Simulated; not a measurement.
**BeGaH (singlet): PBE, BLYP, r2SCAN, B97M-V, PBE0, B3LYP, wB97M-V, B2PLYP over vertical spin and charge gaps, def2-QZVPP**

How well do these functionals follow the top wave-function level for BeGaH (singlet) over vertical spin and charge gaps?

Method: def2-QZVPP, all electrons in the functionals, frozen cores in the correlation of double hybrids and RPA; program: unnamed code, Gaussian basis.

The runs, in order: PBE, BLYP, r2SCAN, B97M-V, PBE0, B3LYP, wB97M-V, B2PLYP, at charge 0, singlet; charge 0, triplet; charge 1, doublet.

6 further runs of the same task are left out: 6 set aside as unsound or not needed.

### Step 1. The geometry

The geometry is a PBE0/def2-TZVP stationary point (not a proven minimum). No spin-orbit coupling is included. The filled d shell of Ga may be among the frozen orbitals whatever the setting's name suggests; the logs give the count.

3 atoms, charge 0, spin multiplicity 1.

Atoms are counted from 1 here; the program's logs count them from 0.

Bond lengths: Be2–H3 1.528 Å.

Geometry (Å):

```xyz
3
BeGaH
Ga    0.0000    0.0075    0.2789
Be    0.0000   -0.1913   -2.0063
H     0.0000    1.1912   -1.3548
```

No dispersion term is added; B97M-V, wB97M-V hold VV10 nonlocal correlation. B3LYP takes the VWN-RPA correlation.

The geometry shown and the zero of energy belong to the point charge 0, singlet. The yardstick, RCCSD(T), and other wave-function levels (R restricted, U unrestricted, valence and pair active spaces) come from earlier runs.

### Step 2. PBE, charge 0, singlet

in.yaml

```yaml
crystal:
  periodic: [false, false, false]
  atoms:
    - {symbol: Ga, position_ang: [0.000000, 0.007510, 0.278920]}
    - {symbol: Be, position_ang: [0.000000, -0.191322, -2.006345]}
    - {symbol: H, position_ang: [0.000000, 1.191158, -1.354810]}
basis:
  gaussian: {orbitals: "def2-QZVPP.json"}
magnetization: {spin_polarized: true, initial_magnetization: 0}
hamiltonian: {xc: {name: PBE}}
output: {orbitals: {seedname: orbitals}}
```

Command:

```
$ dft run in.yaml --threads 1 --pin off --events-out ev --progress --plain --max-ram 2393MiB
```

The log of the run:

```text
Functional definition: PBE
  name "PBE"
  cite "Perdew, Burke & Ernzerhof, Phys. Rev. Lett. 77, 3865 (1996) doi:10.1103/PhysRevLett.77.3865"
  parent pbe
  parameter kappa = 0.804
  parameter beta = 0.06672455060314922
  exchange = pbe_x(kappa = kappa, mu = beta*pi^2/3)
  correlation = pbe_c(beta = beta)
739 factors; their error is unknown
mean field evaluation 1: about -52783.9743 eV, gradient 2.1e1 eV
mean field evaluation 2: about -52782.6710 eV, gradient 3.0e1 eV
mean field evaluation 4: about -52785.2228 eV, gradient 5.0e0 eV
mean field evaluation 8: about -52785.5145 eV, gradient 1.1e-1 eV
mean field evaluation 16: about -52785.5084 eV, gradient 2.8e-5 eV
mean field evaluation 32: about -52785.5196 eV, gradient 1.9e-2 eV
mean field evaluation 64: about -52785.5197 eV, gradient 1.3e-2 eV
mean field evaluation 96: about -52784.8060 eV, gradient 2.1e-4 eV
mean field evaluation 128: about -52785.5196 eV, gradient 1.3e-3 eV
mean field evaluation 160: about -52784.8855 eV, gradient 6.7e-1 eV
mean field evaluation 192: about -52785.2643 eV, gradient 2.1e0 eV
mean field -52785.51975449 eV, -1939.8320716673 hartree, gradient 9.9e-6 eV, S^2 0.203439; 17 other end points of the search recorded, 0 dependent functions left out
reference -52785.51979197 eV, -1939.8320730445 hartree; 18, 18 occupied and 137, 137 virtual orbitals, 739 factors
Total energy: -52785.51979197 eV, -1939.8320730445 hartree
```

Wall time 86 s (1 thread of Arm Neoverse N1, shared host); peak memory 0.31 GiB.

From the report: ⟨S²⟩ of the determinant 0.203 (pure singlet: 0.00).

### Step 3. PBE, charge 0, triplet

Edit in.yaml of step 2 so:

```diff
@@ -8,3 +8,3 @@
   gaussian: {orbitals: "def2-QZVPP.json"}
-magnetization: {spin_polarized: true, initial_magnetization: 0}
+magnetization: {spin_polarized: true, initial_magnetization: 2}
 hamiltonian: {xc: {name: PBE}}
```

Launched as before.

The log of the run:

```text
Functional definition: PBE
  name "PBE"
  cite "Perdew, Burke & Ernzerhof, Phys. Rev. Lett. 77, 3865 (1996) doi:10.1103/PhysRevLett.77.3865"
  parent pbe
  parameter kappa = 0.804
  parameter beta = 0.06672455060314922
  exchange = pbe_x(kappa = kappa, mu = beta*pi^2/3)
  correlation = pbe_c(beta = beta)
739 factors; their error is unknown
mean field evaluation 1: about -52783.3125 eV, gradient 2.1e1 eV
mean field evaluation 2: about -52782.3032 eV, gradient 3.0e1 eV
mean field evaluation 4: about -52785.0526 eV, gradient 2.5e0 eV
mean field evaluation 8: about -52785.0979 eV, gradient 9.7e-2 eV
mean field evaluation 16: about -52785.0980 eV, gradient 3.4e-5 eV
mean field evaluation 32: about -52784.8586 eV, gradient 1.4e-6 eV
mean field -52785.09800696 eV, -1939.8165727314 hartree, gradient 1.5e-6 eV, S^2 2.004087; 4 other end points of the search recorded, 0 dependent functions left out
reference -52785.09804828 eV, -1939.8165742497 hartree; 19, 17 occupied and 136, 138 virtual orbitals, 739 factors
Total energy: -52785.09804828 eV, -1939.8165742497 hartree
```

Wall time 15 s (1 thread of Arm Neoverse N1, shared host); peak memory 0.26 GiB.

From the report: ⟨S²⟩ of the determinant 2.004 (pure triplet: 2.00).

From charge 0, singlet: +40.7 kJ/mol.

### Step 4. PBE, charge 1, doublet

Edit in.yaml of step 3 so:

```diff
@@ -8,3 +8,4 @@
   gaussian: {orbitals: "def2-QZVPP.json"}
-magnetization: {spin_polarized: true, initial_magnetization: 2}
+total_charge: 1
+magnetization: {spin_polarized: true, initial_magnetization: 1}
 hamiltonian: {xc: {name: PBE}}
```

The command is unchanged.

The log of the run:

```text
Functional definition: PBE
  name "PBE"
  cite "Perdew, Burke & Ernzerhof, Phys. Rev. Lett. 77, 3865 (1996) doi:10.1103/PhysRevLett.77.3865"
  parent pbe
  parameter kappa = 0.804
  parameter beta = 0.06672455060314922
  exchange = pbe_x(kappa = kappa, mu = beta*pi^2/3)
  correlation = pbe_c(beta = beta)
739 factors; their error is unknown
mean field evaluation 1: about -52775.8500 eV, gradient 2.0e1 eV
mean field evaluation 2: about -52775.2485 eV, gradient 2.5e1 eV
mean field evaluation 4: about -52778.4594 eV, gradient 2.5e0 eV
mean field evaluation 8: about -52778.4778 eV, gradient 1.1e-1 eV
mean field evaluation 16: about -52778.4779 eV, gradient 1.3e-5 eV
mean field -52778.47787657 eV, -1939.5732874266 hartree, gradient 1.3e-5 eV, S^2 0.752480; 0 other end points of the search recorded, 0 dependent functions left out
reference -52778.47792380 eV, -1939.5732891623 hartree; 18, 17 occupied and 137, 138 virtual orbitals, 739 factors
Total energy: -52778.47792380 eV, -1939.5732891623 hartree
```

Run time: 6.5 s. Hardware: 1 thread of Arm Neoverse N1, shared host.

From the report: ⟨S²⟩ of the determinant 0.752 (pure doublet: 0.75).

From charge 0, singlet: +679.4 kJ/mol.

### Step 5. BLYP, charge 0, singlet

Edit in.yaml of step 4 so:

```diff
@@ -8,5 +8,3 @@
   gaussian: {orbitals: "def2-QZVPP.json"}
-total_charge: 1
-magnetization: {spin_polarized: true, initial_magnetization: 1}
-hamiltonian: {xc: {name: PBE}}
-output: {orbitals: {seedname: orbitals}}
+magnetization: {spin_polarized: true, initial_magnetization: 0}
+hamiltonian: {xc: {name: BLYP}}
```

Same command.

The log of the run, cut to the lines that bear on the results:

```text
Functional definition: BLYP
  name "BLYP"
  cite "Becke, Phys. Rev. A 38, 3098 (1988) doi:10.1103/PhysRevA.38.3098"
  cite "Lee, Yang & Parr, Phys. Rev. B 37, 785 (1988) doi:10.1103/PhysRevB.37.785"
[...]
739 factors; their error is unknown
[...]
mean field -52796.34382084 eV, -1940.2298487688 hartree, gradient 9.1e-6 eV, S^2 0.003838; 11 other end points of the search recorded, 0 dependent functions left out
reference -52796.34407846 eV, -1940.2298582362 hartree; 18, 18 occupied and 137, 137 virtual orbitals, 739 factors
Total energy: -52796.34407846 eV, -1940.2298582362 hartree
```

Wall time 54 s (1 thread of Arm Neoverse N1, shared host); peak memory 0.31 GiB.

From the report: ⟨S²⟩ of the determinant 0.004 (pure singlet: 0.00).

### Step 6. BLYP, charge 0, triplet

Edit in.yaml of step 5 so:

```diff
@@ -8,3 +8,3 @@
   gaussian: {orbitals: "def2-QZVPP.json"}
-magnetization: {spin_polarized: true, initial_magnetization: 0}
+magnetization: {spin_polarized: true, initial_magnetization: 2}
 hamiltonian: {xc: {name: BLYP}}
```

Same command.

The log of the run:

```text
Functional definition: BLYP
  name "BLYP"
  cite "Becke, Phys. Rev. A 38, 3098 (1988) doi:10.1103/PhysRevA.38.3098"
  cite "Lee, Yang & Parr, Phys. Rev. B 37, 785 (1988) doi:10.1103/PhysRevB.37.785"
  parameter beta = 0.0042
  parameter a = 0.04918
  parameter b = 0.132
  parameter c = 0.2533
  parameter d = 0.349
  exchange = b88_x(beta = beta)
  correlation = lyp_c(a = a, b = b, c = c, d = d)
739 factors; their error is unknown
mean field evaluation 1: about -52793.8627 eV, gradient 2.2e1 eV
mean field evaluation 2: about -52792.4238 eV, gradient 3.3e1 eV
mean field evaluation 4: about -52795.5980 eV, gradient 4.1e0 eV
mean field evaluation 8: about -52795.7588 eV, gradient 9.2e-2 eV
mean field evaluation 16: about -52795.7588 eV, gradient 6.5e-5 eV
mean field evaluation 32: about -52795.5888 eV, gradient 4.2e-1 eV
mean field -52795.75884458 eV, -1940.2083512878 hartree, gradient 7.4e-6 eV, S^2 2.002164; 4 other end points of the search recorded, 0 dependent functions left out
reference -52795.75910080 eV, -1940.2083607034 hartree; 19, 17 occupied and 136, 138 virtual orbitals, 739 factors
Total energy: -52795.75910080 eV, -1940.2083607034 hartree
```

It took 21 s on 1 thread of Arm Neoverse N1, shared host; peak memory 0.28 GiB.

From the report: ⟨S²⟩ of the determinant 2.002 (pure triplet: 2.00).

From charge 0, singlet: +56.4 kJ/mol.

### Step 7. BLYP, charge 1, doublet

Edit in.yaml of step 6 so:

```diff
@@ -8,3 +8,4 @@
   gaussian: {orbitals: "def2-QZVPP.json"}
-magnetization: {spin_polarized: true, initial_magnetization: 2}
+total_charge: 1
+magnetization: {spin_polarized: true, initial_magnetization: 1}
 hamiltonian: {xc: {name: BLYP}}
```

Same command.

The log of the run:

```text
Functional definition: BLYP
  name "BLYP"
  cite "Becke, Phys. Rev. A 38, 3098 (1988) doi:10.1103/PhysRevA.38.3098"
  cite "Lee, Yang & Parr, Phys. Rev. B 37, 785 (1988) doi:10.1103/PhysRevB.37.785"
  parameter beta = 0.0042
  parameter a = 0.04918
  parameter b = 0.132
  parameter c = 0.2533
  parameter d = 0.349
  exchange = b88_x(beta = beta)
  correlation = lyp_c(a = a, b = b, c = c, d = d)
739 factors; their error is unknown
mean field evaluation 1: about -52786.5805 eV, gradient 2.1e1 eV
mean field evaluation 2: about -52785.4050 eV, gradient 2.7e1 eV
mean field evaluation 4: about -52789.3820 eV, gradient 2.2e0 eV
mean field evaluation 8: about -52789.3955 eV, gradient 8.2e-2 eV
mean field evaluation 16: about -52789.3891 eV, gradient 2.2e-4 eV
mean field -52789.38907039 eV, -1939.9742664038 hartree, gradient 3.5e-5 eV, S^2 0.751844; 0 other end points of the search recorded, 0 dependent functions left out
reference -52789.38936029 eV, -1939.9742770573 hartree; 18, 17 occupied and 137, 138 virtual orbitals, 739 factors
Total energy: -52789.38936029 eV, -1939.9742770573 hartree
```

Run time: 8.5 s. Hardware: 1 thread of Arm Neoverse N1, shared host.

From the report: ⟨S²⟩ of the determinant 0.752 (pure doublet: 0.75).

From charge 0, singlet: +671.0 kJ/mol.

### Step 8. r2SCAN, charge 0, singlet

Edit in.yaml of step 7 so:

```diff
@@ -8,4 +8,3 @@
   gaussian: {orbitals: "def2-QZVPP.json"}
-total_charge: 1
-magnetization: {spin_polarized: true, initial_magnetization: 1}
-hamiltonian: {xc: {name: BLYP}}
+magnetization: {spin_polarized: true, initial_magnetization: 0}
+hamiltonian: {xc: {name: r2SCAN}}
```

Launched as before.

The log of the run, cut to the lines that bear on the results:

```text
Functional definition: r2SCAN
  name "r2SCAN"
  cite "Furness, Kaplan, Ning, Perdew & Sun, J. Phys. Chem. Lett. 11, 8208 (2020) doi:10.1021/acs.jpclett.0c02405"
  cite "Furness, Kaplan, Ning, Perdew & Sun, J. Phys. Chem. Lett. 11, 9248 (2020) doi:10.1021/acs.jpclett.0c03077"
  parent r2scan
[...]
739 factors; their error is unknown
[...]
mean field -52793.52370544 eV, -1940.1262114395 hartree, gradient 1.1e-6 eV, S^2 0.486005; 17 other end points of the search recorded, 0 dependent functions left out
reference -52793.52372729 eV, -1940.1262122424 hartree; 18, 18 occupied and 137, 137 virtual orbitals, 739 factors
Total energy: -52793.52372729 eV, -1940.1262122424 hartree
```

Wall time 4.1 min (1 thread of Arm Neoverse N1, shared host); peak memory 0.36 GiB.

From the report: ⟨S²⟩ of the determinant 0.486 (pure singlet: 0.00).

### Step 9. r2SCAN, charge 0, triplet

Edit in.yaml of step 8 so:

```diff
@@ -8,3 +8,3 @@
   gaussian: {orbitals: "def2-QZVPP.json"}
-magnetization: {spin_polarized: true, initial_magnetization: 0}
+magnetization: {spin_polarized: true, initial_magnetization: 2}
 hamiltonian: {xc: {name: r2SCAN}}
```

Same command.

The log of the run, cut to the lines that bear on the results:

```text
Functional definition: r2SCAN
  name "r2SCAN"
  cite "Furness, Kaplan, Ning, Perdew & Sun, J. Phys. Chem. Lett. 11, 8208 (2020) doi:10.1021/acs.jpclett.0c02405"
  cite "Furness, Kaplan, Ning, Perdew & Sun, J. Phys. Chem. Lett. 11, 9248 (2020) doi:10.1021/acs.jpclett.0c03077"
  parent r2scan
[...]
739 factors; their error is unknown
[...]
mean field -52793.20707979 eV, -1940.1145756612 hartree, gradient 1.1e-5 eV, S^2 2.009066; 4 other end points of the search recorded, 0 dependent functions left out
reference -52793.20710122 eV, -1940.1145764486 hartree; 19, 17 occupied and 136, 138 virtual orbitals, 739 factors
Total energy: -52793.20710122 eV, -1940.1145764486 hartree
```

Run time: 46 s. Hardware: 1 thread of Arm Neoverse N1, shared host; peak memory 0.32 GiB.

From the report: ⟨S²⟩ of the determinant 2.009 (pure triplet: 2.00).

From charge 0, singlet: +30.5 kJ/mol.

### Step 10. r2SCAN, charge 1, doublet

Edit in.yaml of step 9 so:

```diff
@@ -8,3 +8,4 @@
   gaussian: {orbitals: "def2-QZVPP.json"}
-magnetization: {spin_polarized: true, initial_magnetization: 2}
+total_charge: 1
+magnetization: {spin_polarized: true, initial_magnetization: 1}
 hamiltonian: {xc: {name: r2SCAN}}
```

Same command.

The log of the run:

```text
Functional definition: r2SCAN
  name "r2SCAN"
  cite "Furness, Kaplan, Ning, Perdew & Sun, J. Phys. Chem. Lett. 11, 8208 (2020) doi:10.1021/acs.jpclett.0c02405"
  cite "Furness, Kaplan, Ning, Perdew & Sun, J. Phys. Chem. Lett. 11, 9248 (2020) doi:10.1021/acs.jpclett.0c03077"
  parent r2scan
  parameter k0 = 0.174
  parameter k1 = 0.065
  parameter a1 = 4.9479
  exchange = r2scan_x(k0 = k0, k1 = k1, a1 = a1)
  correlation = r2scan_c
739 factors; their error is unknown
mean field evaluation 1: about -52784.4709 eV, gradient 1.7e1 eV
mean field evaluation 2: about -52785.0792 eV, gradient 1.7e1 eV
mean field evaluation 4: about -52786.4841 eV, gradient 1.9e0 eV
mean field evaluation 8: about -52786.4920 eV, gradient 1.5e-1 eV
mean field evaluation 16: about -52786.4922 eV, gradient 2.3e-4 eV
mean field -52786.49215309 eV, -1939.8678066566 hartree, gradient 1.9e-5 eV, S^2 0.757139; 0 other end points of the search recorded, 0 dependent functions left out
reference -52786.49217196 eV, -1939.8678073502 hartree; 18, 17 occupied and 137, 138 virtual orbitals, 739 factors
Total energy: -52786.49217196 eV, -1939.8678073502 hartree
```

It took 16 s on 1 thread of Arm Neoverse N1, shared host; peak memory 0.27 GiB.

From the report: ⟨S²⟩ of the determinant 0.757 (pure doublet: 0.75).

From charge 0, singlet: +678.4 kJ/mol.

### Step 11. B97M-V, charge 0, singlet

Edit in.yaml of step 10 so:

```diff
@@ -8,4 +8,3 @@
   gaussian: {orbitals: "def2-QZVPP.json"}
-total_charge: 1
-magnetization: {spin_polarized: true, initial_magnetization: 1}
-hamiltonian: {xc: {name: r2SCAN}}
+magnetization: {spin_polarized: true, initial_magnetization: 0}
+hamiltonian: {xc: {name: B97M-V}}
```

Launched as before.

The log of the run, cut to the lines that bear on the results:

```text
Functional definition: B97M-V
  name "B97M-V"
  cite "Mardirossian & Head-Gordon, J. Chem. Phys. 142, 074111 (2015) doi:10.1063/1.4907719"
  cite "Becke, J. Chem. Phys. 107, 8554 (1997) doi:10.1063/1.475007"
  cite "Vydrov & Van Voorhis, J. Chem. Phys. 133, 244103 (2010) doi:10.1063/1.3521275"
  # Of w^i u^j: cxij and so on, Table III.
[...]
  gx(w, u) = cx00 + cx01*u + cx02*u^2 + (cx10 + cx11*u)*w
  gss(w, u) = css00 + css02*u^2 + css10*w + (css32*w^3 + css42*w^4)*u^2
  gos(w, u) = cos00 + cos01*u + cos03*u^3 + cos10*w + cos32*w^3*u^2
[...]
      + integral(e_c_pw_mod_opposite_spin*gos(b97_w_opposite, b97_u_opposite)) + vv10(b, c)
739 factors; their error is unknown
[...]
mean field -52784.76235933 eV, -1939.8042379084 hartree, gradient 2.3e-6 eV, S^2 0.030163; 12 other end points of the search recorded, 0 dependent functions left out
reference -52784.76241206 eV, -1939.8042398461 hartree; 18, 18 occupied and 137, 137 virtual orbitals, 739 factors
Total energy: -52784.76241206 eV, -1939.8042398461 hartree
```

It took 3.3 min on 1 thread of Arm Neoverse N1, shared host; peak memory 0.42 GiB.

From the report: ⟨S²⟩ of the determinant 0.030 (pure singlet: 0.00).

### Step 12. B97M-V, charge 0, triplet

Edit in.yaml of step 11 so:

```diff
@@ -8,3 +8,3 @@
   gaussian: {orbitals: "def2-QZVPP.json"}
-magnetization: {spin_polarized: true, initial_magnetization: 0}
+magnetization: {spin_polarized: true, initial_magnetization: 2}
 hamiltonian: {xc: {name: B97M-V}}
```

The command is unchanged.

The log of the run, cut to the lines that bear on the results:

```text
Functional definition: B97M-V
  name "B97M-V"
  cite "Mardirossian & Head-Gordon, J. Chem. Phys. 142, 074111 (2015) doi:10.1063/1.4907719"
  cite "Becke, J. Chem. Phys. 107, 8554 (1997) doi:10.1063/1.475007"
  cite "Vydrov & Van Voorhis, J. Chem. Phys. 133, 244103 (2010) doi:10.1063/1.3521275"
  # Of w^i u^j: cxij and so on, Table III.
[...]
  gx(w, u) = cx00 + cx01*u + cx02*u^2 + (cx10 + cx11*u)*w
  gss(w, u) = css00 + css02*u^2 + css10*w + (css32*w^3 + css42*w^4)*u^2
  gos(w, u) = cos00 + cos01*u + cos03*u^3 + cos10*w + cos32*w^3*u^2
[...]
      + integral(e_c_pw_mod_opposite_spin*gos(b97_w_opposite, b97_u_opposite)) + vv10(b, c)
739 factors; their error is unknown
[...]
mean field -52784.14505780 eV, -1939.7815524956 hartree, gradient 6.6e-6 eV, S^2 2.006514; 4 other end points of the search recorded, 0 dependent functions left out
reference -52784.14511577 eV, -1939.7815546260 hartree; 19, 17 occupied and 136, 138 virtual orbitals, 739 factors
Total energy: -52784.14511577 eV, -1939.7815546260 hartree
```

It took 86 s on 1 thread of Arm Neoverse N1, shared host; peak memory 0.41 GiB.

From the report: ⟨S²⟩ of the determinant 2.007 (pure triplet: 2.00).

From charge 0, singlet: +59.6 kJ/mol.

### Step 13. B97M-V, charge 1, doublet

Edit in.yaml of step 12 so:

```diff
@@ -8,3 +8,4 @@
   gaussian: {orbitals: "def2-QZVPP.json"}
-magnetization: {spin_polarized: true, initial_magnetization: 2}
+total_charge: 1
+magnetization: {spin_polarized: true, initial_magnetization: 1}
 hamiltonian: {xc: {name: B97M-V}}
```

Same command.

The log of the run, cut to the lines that bear on the results:

```text
Functional definition: B97M-V
  name "B97M-V"
  cite "Mardirossian & Head-Gordon, J. Chem. Phys. 142, 074111 (2015) doi:10.1063/1.4907719"
  cite "Becke, J. Chem. Phys. 107, 8554 (1997) doi:10.1063/1.475007"
  cite "Vydrov & Van Voorhis, J. Chem. Phys. 133, 244103 (2010) doi:10.1063/1.3521275"
  # Of w^i u^j: cxij and so on, Table III.
[...]
  gx(w, u) = cx00 + cx01*u + cx02*u^2 + (cx10 + cx11*u)*w
  gss(w, u) = css00 + css02*u^2 + css10*w + (css32*w^3 + css42*w^4)*u^2
  gos(w, u) = cos00 + cos01*u + cos03*u^3 + cos10*w + cos32*w^3*u^2
[...]
      + integral(e_c_pw_mod_opposite_spin*gos(b97_w_opposite, b97_u_opposite)) + vv10(b, c)
739 factors; their error is unknown
[...]
mean field -52777.65019051 eV, -1939.5428705252 hartree, gradient 6.6e-5 eV, S^2 0.752616; 0 other end points of the search recorded, 0 dependent functions left out
reference -52777.65025802 eV, -1939.5428730059 hartree; 18, 17 occupied and 137, 138 virtual orbitals, 739 factors
Total energy: -52777.65025802 eV, -1939.5428730059 hartree
```

It took 23 s on 1 thread of Arm Neoverse N1, shared host; peak memory 0.32 GiB.

From the report: ⟨S²⟩ of the determinant 0.753 (pure doublet: 0.75).

From charge 0, singlet: +686.2 kJ/mol.

### Step 14. PBE0, charge 0, singlet

Edit in.yaml of step 13 so:

```diff
@@ -8,4 +8,4 @@
   gaussian: {orbitals: "def2-QZVPP.json"}
-total_charge: 1
-magnetization: {spin_polarized: true, initial_magnetization: 1}
-hamiltonian: {xc: {name: B97M-V}}
+magnetization: {spin_polarized: true, initial_magnetization: 0}
+hamiltonian: {xc: {name: PBE0}}
+output: {orbitals: {seedname: orbitals}}
```

The command is unchanged.

The log of the run:

```text
Functional definition: PBE0
  name "PBE0"
  cite "Adamo & Barone, J. Chem. Phys. 110, 6158 (1999) doi:10.1063/1.478522"
  cite "Perdew, Burke & Ernzerhof, Phys. Rev. Lett. 77, 3865 (1996) doi:10.1103/PhysRevLett.77.3865"
  parent pbe
  parameter a = 0.25
  parameter kappa = 0.804
  parameter beta = 0.06672455060314922
  exchange = (1 - a)*pbe_x(kappa = kappa, mu = beta*pi^2/3) + a*exact_x
  correlation = pbe_c(beta = beta)
806 factors; their error is unknown
mean field evaluation 1: about -52785.6232 eV, gradient 1.3e1 eV
mean field evaluation 2: about -52785.6525 eV, gradient 1.6e1 eV
mean field evaluation 4: about -52786.3044 eV, gradient 1.0e0 eV
mean field evaluation 8: about -52786.3120 eV, gradient 1.4e-2 eV
mean field evaluation 16: about -52786.4626 eV, gradient 4.8e-5 eV
mean field evaluation 32: about -52786.5209 eV, gradient 1.3e-5 eV
mean field -52786.52085140 eV, -1939.8688613000 hartree, gradient 7.0e-6 eV, S^2 0.381977; 5 other end points of the search recorded, 0 dependent functions left out
reference -52786.52088047 eV, -1939.8688623684 hartree; 18, 18 occupied and 137, 137 virtual orbitals, 806 factors
Total energy: -52786.52088047 eV, -1939.8688623684 hartree
```

Wall time 41 s (1 thread of Arm Neoverse N1, shared host); peak memory 0.42 GiB.

From the report: ⟨S²⟩ of the determinant 0.382 (pure singlet: 0.00).

(Continued in part 2 of 2.)
